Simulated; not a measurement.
# TiCo2: elastic constants

This session takes TiCo2 and sets out to read the electric field gradients at the nuclei and get the elastic tensor.

Computed with an electronic-structure code (DFT PBE, scalar-relativistic, plane waves, PAW, unless a step's input says otherwise).

3 further runs of the same task are left out: 3 set aside as unsound or not needed.

## Step 1: The system as given

Symmetry: Fd-3m, No. 227, cubic system. Conventional cell: a = 6.655 Å, b = 6.655 Å, c = 6.655 Å, α = 90.00°, β = 90.00°, γ = 90.00°. Ti (site symmetry -43m) has 12 Co at 2.76 Å and 4 Ti at 2.88 Å as nearest neighbours. Co (site symmetry -3m) is surrounded by 6 Co at 2.35 Å.

Coordinates:

```
CELL_PARAMETERS angstrom
0.00000 3.32751 3.32751
3.32751 0.00000 3.32751
3.32751 3.32751 0.00000
ATOMIC_POSITIONS crystal
Ti 0.50000 0.50000 0.50000
Ti 0.75000 0.75000 0.75000
Co 0.12500 0.12500 0.12500
Co 0.62500 0.12500 0.12500
Co 0.12500 0.12500 0.62500
Co 0.12500 0.62500 0.12500
```

This cell was relaxed beforehand with the same method: volume 12.28 Å³/atom, gap on the mesh none (metal), site moments up to 0.6 μB.

## Step 2: Field gradients

The input, input.yaml:

```yaml
crystal:
  lattice:
    - [0.0, 3.3275085235, 3.3275085235]
    - [3.3275085235, 0.0, 3.3275085235]
    - [3.3275085235, 3.3275085235, 0.0]
  atoms:
    - { symbol: Ti, position: [0.5, 0.5, 0.5], spin: -0.26 }
    - { symbol: Ti, position: [0.75, 0.75, 0.75], spin: -0.26 }
    - { symbol: Co, position: [0.125, 0.125, 0.125], spin: 0.66 }
    - { symbol: Co, position: [0.625, 0.125, 0.125], spin: 0.66 }
    - { symbol: Co, position: [0.125, 0.125, 0.625], spin: 0.66 }
    - { symbol: Co, position: [0.125, 0.625, 0.125], spin: 0.66 }
basis:
  ecutwfc: 420
kpoints:
  mp_grid: { grid: [10, 10, 10] }
hamiltonian:
  xc: pbe
scf:
  occupations: { method: gaussian, width: 0.2 }
output:
  forces: true
  stress: true
  eigenvalues: true
  populations: true
  efg: {}
magnetization:
  spin_polarized: true
checkpoint:
  read: start.run
  write: ck
  compress: false
  write_wavefunctions: false
  write_every: 100000
```

Run with:

```console
dft run input.yaml --threads 2 --pin off --max-ram 7168MiB --backend cpu --events-out ev --progress --plain --runs-dir out
```

Standard output:

```text
Warning: checkpoint.read: spin seed differs: saved d2c7ec0d984a…, current fb3b34180444…; the loaded state replaces the seed-built initial guess (but the starting_ns of a DFT+U solve that opens without the state's occupation matrices), so the run may converge into the producing seed's basin, or, where the symmetry group that follows from this deck's starting moments and starting_ns does not hold the saved magnetisation, lose that magnetisation at its first build. Where atoms have moved since the state was saved, this difference can also decide whether moments are moved with them. A self-consistent run of this deck without the state starts from its starting moments and, under a DFT+U term, its starting_ns
Warning: RAYON_NUM_THREADS=2 ignored (pool sized by the plan → 2); use --threads N
Engine: dft, aarch64-unknown-linux-gnu
Pseudopotentials: kind: paw
Pseudopotential: Ti, paw, valence charge 12, recommended cutoff 420 eV (normal), Ti.paw
Pseudopotential: Co, paw, valence charge 17, recommended cutoff 420 eV (normal), Co.paw
Functional definition: PBE
  parameter kappa = 0.804
  parameter beta = 0.06672455060314922
  exchange = pbe_x(kappa = kappa, mu = beta*pi^2/3)
  correlation = pbe_c(beta = beta)
Crystal: 6 atoms, lattice volume = 73.686 Å³
Basis set: ecut = 420 eV, 1459 PW (Γ), exchange–correlation on 64×64×64 points (8 copies of the dense FFT grid, shifted against one another)
Bands: 58, of which v1, the nominal top of the filled ones, is band 46 counted from 1 (45 counted from 0)
Symmetry: 48 space group operations
Space group: Fd-3m (ITA 227), of the structure as read, at distance tolerance 4.2e-5 Å
Magnetic group: BNS 227.128 (UNI 1630), of the structure as read, at distance tolerance 4.2e-5 Å
k-points: 47 of 1000
Non-local potential: Ti, projectors of the file, l = 0: 3, l = 1: 2, l = 2: 3, l = 3: 1
Non-local potential: Co, projectors of the file, l = 0: 3, l = 1: 2, l = 2: 3, l = 3: 1
PAW form: soft (Blöchl's): semilocal exchange-correlation on the pseudo side does not see the compensation charge
PAW one-centre angular grid: Ti, 590 points (default); XC on 64 Gauss nodes
PAW one-centre angular grid: Co, 590 points (default); XC on 64 Gauss nodes
Initial density: read from a saved state, or passed on in memory by an earlier SCF of this step, an earlier step, the calling program or the single point that the run made first
Stability of the state it starts from, as read at its close in the collinear treatment: not read negative (Ritz values of 1 − χ₀K, real part plus size of imaginary part, from 1.0 to 1.1, by its mixing steps under the symmetry group of the SCF that read it); its run was given moments
Starting moments: Σ|m| = 3.16 μB on 6 of 6 sites; this step starts from the density that it was given
Initial wavefunctions: pseudopotential atomic-orbital guess
Functional: x = pbe(κ = 0.804, μ = 0.2195149727645171), c = pbe(β = 0.06672455060314922)
iter 1 solved again at ethr=2.45e-8 eV; its pass at ethr=3.10e-3 eV (dr2=2.25e-5 eV) is discarded
SCF iter   1: F=—  HF=-25505.885980 eV  |F-HF|=—  |Δ(HF+E_count)|=         —  Δρ=6.34e-7 (↑4.54e-7 ↓6.34e-7)  dr2=4.05e-10  dr2_m=1.84e-11  M=1.745 μB ∫|m|=3.096 μB  β_m=0.30  ethr=2.45e-8  ⟨swp⟩=4.0  Hψ=33355  notcnv=0
eigensolver tolerance schedule: the retry pair's looser diagonalisation over-reported the residual by 55568.70 of it (diagonalisation noise at 0.78 of the residual, at the tolerance the schedule requests for it); recorded, not acted on — ethr = c·dr2/N_el stays at c = 1.0e-1
preconditioner: auto → Kerker (q_TF=auto, 2.831 Å⁻¹)  [metal: Δε(μ)=0.006 eV  Ē_g=3.992 eV  σ=0.200 eV  W_gap=0.02  n_scr=26 (ndim 8)  ℏωp=28.7 eV  f_vac=0.000  D(μ)=8.50/eV (n_scr^D=112)]
spin=Collinear: Kerker preconditioning applied to the charge; magnetization (m = ρ↑ − ρ↓) channel mixes plain (no charge-response kernel on spin).
SCF iter   2: F=-25505.885980 eV  HF=-25505.885980 eV  |F-HF|=2.37e-9  |Δ(HF+E_count)|=   1.05e-8  Δρ=1.16e-6 (↑7.71e-7 ↓1.16e-6)  dr2=2.49e-9  dr2_m=2.88e-11  M=1.745 μB ∫|m|=3.096 μB  ethr=1.00e-12  ⟨swp⟩=5.5  Hψ=17228  notcnv=0
SCF 1 converged in 2 iterations: F = -25505.885980 eV  dr2 = 2.49e-9
SCF converged after 2 iterations
Magnetization: 1.7447 μB (46.8723 up, 45.1277 down)
Absolute magnetization: 3.0961 μB (∫|ρ↑−ρ↓|, with the PAW one-centre terms)
Spin contamination: 0.2145 ħ² per cell (⟨S²⟩ above its minimum at these occupations)
Per-site moments (μB) at R_I (Å): [(-0.23221402692629686, 1.1380975298507712), (-0.23221402692629645, 1.1380975298507712), (0.6016318573045802, 0.9705728345869404), (0.6016318573045799, 0.9705728345869404), (0.6016318573045798, 0.9705728345869404), (0.6016318573045801, 0.9705728345869404)]
Free energy (F): -25505.885980 eV
Harris-Foulkes:  -25505.885980 eV  (|F-HF|=2.37e-9)
Internal energy: -25505.715944 eV  (E = F + TS)
E sigma→0 (E₀):  -25505.800962 eV
Entropy (-TS):   -0.170036 eV (-28.339 meV/atom)
Fermi energy:    17.469729 eV
--- Per-component energies (eV) ---
  E_band       = -1284.611172
  E_kinetic    = 2371.849077
  E_local      = -14220.930347  (includes V_loc(G=0)·N_el)
  E_nonlocal   = 1819.447577
  E_hartree    = 6053.361283
  E_xc         = -836.279885
  E_vxc        = -1071.804329  (∫ρ·V_xc dr)
  E_paw        = -8150.633688  (= ΣΔE_a)
  E_vpaw       = -2289.902117  (= ΣTr[D̂ρ^β])
  E_aug_tail   = 0.000447  (compensation charges beyond the density's cutoff)
  E_ewald      = -12542.530409
  E_smearing   = -0.170036  (= −TS)
  E_closure    = -0.000000  (closes the sum)
  Σ components = -25505.885980   (vs F -25505.885980, Δ=0.00e0)
--- Forces (eV/Å), atoms counted from 1 ---
  atom   1  Ti    -0.00000000     0.00000000     0.00000000
  atom   2  Ti     0.00000000     0.00000000    -0.00000000
  atom   3  Co     0.00000000    -0.00000000    -0.00000000
  atom   4  Co     0.00000000    -0.00000000     0.00000000
  atom   5  Co     0.00000000    -0.00000000    -0.00000000
  atom   6  Co     0.00000000     0.00000000     0.00000000
  max |Σ_I F_I| component: 9.25e-18 eV/Å
--- Stress (GPa, compression-positive) ---
       -0.000367      -0.000000       0.000000
        0.000000      -0.000367      -0.000000
        0.000000       0.000000      -0.000367
  P = ⅓ Tr σ = -0.0004 GPa (-0.004 kbar)
--- PAW observables at the nuclei: V_zz in 10²¹ V/m², potentials from the cell's mean, atoms counted from 1 ---
  atom   1  Ti V_zz =    +0.000000   η = 0.0000   by run symmetry: forbidden
            electrostatic potential = -2534.988260 V   contact ρ = 56789.431563 e/Å³   contact ρ_s (e/Å³): all electrons +0.052457, valence -0.338481
  atom   2  Ti V_zz =    +0.000000   η = 0.0000   by run symmetry: forbidden
            electrostatic potential = -2534.988260 V   contact ρ = 56789.431563 e/Å³   contact ρ_s (e/Å³): all electrons +0.052457, valence -0.338481
  atom   3  Co V_zz =    -2.636267   η = 0.0000   by run symmetry: allowed
            electrostatic potential = -3391.764621 V   contact ρ = 114702.634808 e/Å³   contact ρ_s (e/Å³): all electrons -0.635701, valence +0.889976
  atom   4  Co V_zz =    -2.636267   η = 0.0000   by run symmetry: allowed
            electrostatic potential = -3391.764621 V   contact ρ = 114702.634808 e/Å³   contact ρ_s (e/Å³): all electrons -0.635701, valence +0.889976
  atom   5  Co V_zz =    -2.636267   η = 0.0000   by run symmetry: allowed
            electrostatic potential = -3391.764621 V   contact ρ = 114702.634808 e/Å³   contact ρ_s (e/Å³): all electrons -0.635701, valence +0.889976
  atom   6  Co V_zz =    -2.636267   η = 0.0000   by run symmetry: allowed
            electrostatic potential = -3391.764621 V   contact ρ = 114702.634808 e/Å³   contact ρ_s (e/Å³): all electrons -0.635701, valence +0.889976
--- Band table (eV; the first three rows and the last of 94) ---
  k-point 0 ↑: bands = ["-77.9477", "-77.8736", "-77.8736", "-77.8736", "-41.5783", "-41.2895", "-41.2895", "-41.2895", "-41.1828", "-41.1828", "-41.0352", "-41.0352", "-41.0352", "-41.0181", "-41.0181", "-41.0181", "-39.5207", "-39.4311", "-15.8280", "-15.8280", "-15.8280", "-15.6315", "-15.6315", "-15.6315", "9.2762", "12.4911", "13.3006", "13.3006", "13.3006", "14.1066", "14.1066", "14.1066", "14.4162", "14.4162", "16.2353", "16.2353", "16.3839", "16.3839", "16.3839", "16.4882", "16.4882", "16.5379", "16.5379", "16.5379", "16.8016", "16.8016", "16.8016", "17.9437", "17.9437", "17.9437", "18.4302", "18.4302", "18.4302", "18.7468", "20.0843", "20.0843", "23.1076", "23.1076"]
  k-point 1 ↑: bands = ["-77.9463", "-77.8749", "-77.8736", "-77.8736", "-41.5708", "-41.2887", "-41.2862", "-41.2862", "-41.1811", "-41.1811", "-41.0442", "-41.0369", "-41.0369", "-41.0213", "-41.0213", "-41.0181", "-39.5187", "-39.4327", "-15.8300", "-15.8300", "-15.8272", "-15.6329", "-15.6294", "-15.6294", "9.3903", "12.5381", "13.3156", "13.3263", "13.3263", "14.0494", "14.1378", "14.1378", "14.4390", "14.4390", "16.0595", "16.0595", "16.2166", "16.2753", "16.2753", "16.4708", "16.4708", "16.5330", "16.6312", "16.6312", "16.7769", "16.9368", "16.9368", "17.8849", "17.9437", "17.9859", "17.9859", "18.4060", "18.4060", "19.2547", "20.0579", "20.0579", "22.5090", "23.0370"]
  k-point 2 ↑: bands = ["-77.9425", "-77.8788", "-77.8736", "-77.8736", "-41.5499", "-41.2858", "-41.2776", "-41.2776", "-41.1755", "-41.1755", "-41.0696", "-41.0461", "-41.0461", "-41.0265", "-41.0265", "-41.0181", "-39.5132", "-39.4373", "-15.8352", "-15.8352", "-15.8260", "-15.6358", "-15.6241", "-15.6241", "9.7238", "12.6527", "13.3601", "13.3976", "13.3976", "13.8934", "14.2280", "14.2280", "14.5094", "14.5094", "15.8153", "15.8340", "15.8340", "15.9257", "15.9257", "16.4900", "16.4900", "16.4949", "16.5202", "16.7230", "16.7230", "17.2211", "17.2211", "17.4235", "17.9436", "18.0028", "18.0028", "18.4072", "18.4072", "19.8309", "20.0040", "20.0040", "21.4918", "22.7777"]
  k-point 46 ↓: bands = ["-77.1901", "-77.1901", "-77.1524", "-77.1524", "-40.6561", "-40.6561", "-40.5096", "-40.5096", "-40.4540", "-40.4540", "-40.4364", "-40.4364", "-40.3728", "-40.3728", "-40.3450", "-40.3450", "-39.6784", "-39.6784", "-16.0823", "-16.0823", "-15.9410", "-15.9410", "-15.7988", "-15.7988", "12.4921", "12.4921", "13.5224", "13.5224", "14.5456", "14.5456", "14.6590", "14.6590", "14.9269", "14.9269", "15.2612", "15.2612", "15.6614", "15.6614", "15.8451", "15.8451", "16.1712", "16.1712", "16.7739", "16.7739", "17.5433", "17.5433", "17.9073", "17.9073", "18.3450", "18.3450", "18.7339", "18.7339", "19.5594", "19.5594", "19.6488", "19.6488", "19.8376", "19.8376"]
--- Löwdin populations: 6 sites ---
  site symbol       q [e]    m [muB]
     0     Ti     11.7717    -0.2893
     1     Ti     11.7717    -0.2893
     2     Co     16.8390     0.6017
     3     Co     16.8390     0.6017
     4     Co     16.8390     0.6017
     5     Co     16.8390     0.6017
  spilling = 0.011966 (of n_electrons = 92.000000)
```

Run time: 12 s. Hardware: 2 threads of Arm Neoverse V2, shared host; peak memory 0.65 GiB.

Field gradients at the distinct sites:

| atom | V_zz (10²¹ V/m²) | η |
| --- | --- | --- |
| Ti1 | 0.000 | zero by symmetry |
| Co3 | -2.64 | 0.00 |

[end of part 1 of 2]
